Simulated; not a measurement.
The system is PBr.

```xyz
4
Lattice="4.9386 0.0000 0.0000 -2.0624 5.1945 0.0000 -0.6968 -0.6538 6.2333" Properties=species:S:1:pos:R:3 pbc="T T T"
Br    1.3556    4.2827    1.5132
Br    0.8238    0.2581    4.7201
P     1.6933    2.1829    3.9386
P     0.4861    2.3578    2.2946
```

The cell comes from a database or a generator and needn't be the stable form of this composition.

| Item | Value |
| --- | --- |
| Program | unnamed code |
| Task | relaxation of cell and atoms |
| Functional | PBE |
| Dispersion | D3(BJ) |
| Potentials or basis | built-in PAW |
| Cutoff | 420 eV (not typed: the program's choice for these potentials) |
| k mesh | 6 × 5 × 5 |
| Occupations | fermi-dirac, width 0.05 eV |
| Spin | no spin polarisation |

At the start: volume 39.98 Å³/atom.

Problem. Where does the relaxation end?

Solution. It ends after 34 steps and the volume is 26.59 Å³/atom (-33.5 %); space group P-1 (No. 2, to 0.05 Å).

The path:
| step | energy change (eV) | largest force (eV/Å) | volume (Å³) |
| --- | --- | --- | --- |
| 1 | 0.0000 | 0.0990 | 159.90 |
| 2 | -0.0496 | 0.0618 | 149.89 |
| 3 | -0.1173 | 0.1275 | 136.50 |
| 4 | -0.1544 | 0.3223 | 126.09 |
| 5 | -0.1859 | 0.0648 | 123.13 |
| 6 | -0.1867 | 0.0616 | 122.47 |
| 7 | -0.1889 | 0.1889 | 119.12 |
| 8 | -0.1902 | 0.0479 | 119.86 |
| 9 | -0.1907 | 0.0133 | 119.77 |
| 10 | -0.1908 | 0.0086 | 119.49 |
| 11 | -0.1909 | 0.0064 | 119.43 |
| 12 | -0.1910 | 0.0088 | 119.24 |
| 13 | -0.1911 | 0.0105 | 119.05 |
| 14 | -0.1913 | 0.0174 | 118.54 |
| 15 | -0.1917 | 0.0212 | 118.28 |
| 16 | -0.1923 | 0.0410 | 117.65 |
| 17 | -0.1927 | 0.0668 | 117.93 |
| 18 | -0.1929 | 0.0579 | 118.39 |
| 19 | -0.1930 | 0.0582 | 118.24 |
| 20 | -0.1934 | 0.0085 | 117.95 |
| 21 | -0.1935 | 0.0206 | 117.87 |
| 22 | -0.1936 | 0.0197 | 117.94 |
| 23 | -0.1940 | 0.0137 | 117.91 |
| 24 | -0.2103 | 0.1998 | 116.91 |
| 25 | -0.3126 | 0.5756 | 114.21 |
| 26 | -0.4822 | 0.8371 | 110.13 |
| 27 | -0.6742 | 0.7382 | 106.87 |
| 28 | -0.7508 | 0.2652 | 105.04 |
| 29 | -0.7750 | 0.2704 | 105.89 |
| 30 | -0.7928 | 0.0358 | 105.72 |
| 31 | -0.7934 | 0.0183 | 106.17 |
| 32 | -0.7935 | 0.0136 | 106.43 |
| 33 | -0.7936 | 0.0013 | 106.37 |
| 34 | -0.7928 | 0.0015 | 106.37 |

Final structure:
```
Br P
1.0
     3.43623   -0.39008    0.13069
    -1.84530    5.68771   -0.13869
    -0.26823   -0.74123    5.65005
Br P
2 2
Cartesian
  0.1091 4.1405 1.0893
  1.2136 0.4159 4.5527
  1.5177 2.4323 3.5797
  -0.1950 2.1241 2.0623
```

Caveat: the volume moved by over 15 %; the plane-wave basis is chosen anew once the cell has moved, so the energies of steps on either side of that aren't comparable.

Cost: the PBE+D3(BJ) cell relaxation behind this (4 atoms in its input) needed 4.3 min of wall time on 2 threads of Arm Neoverse V1, with a peak memory of 0.51 GiB. The command was `dft run input.yaml --threads 2 --pin off --max-ram 5632MiB --backend cpu --events-out ev --progress --plain --runs-dir out`. The host was shared, so the time is rough. The program was a development build.
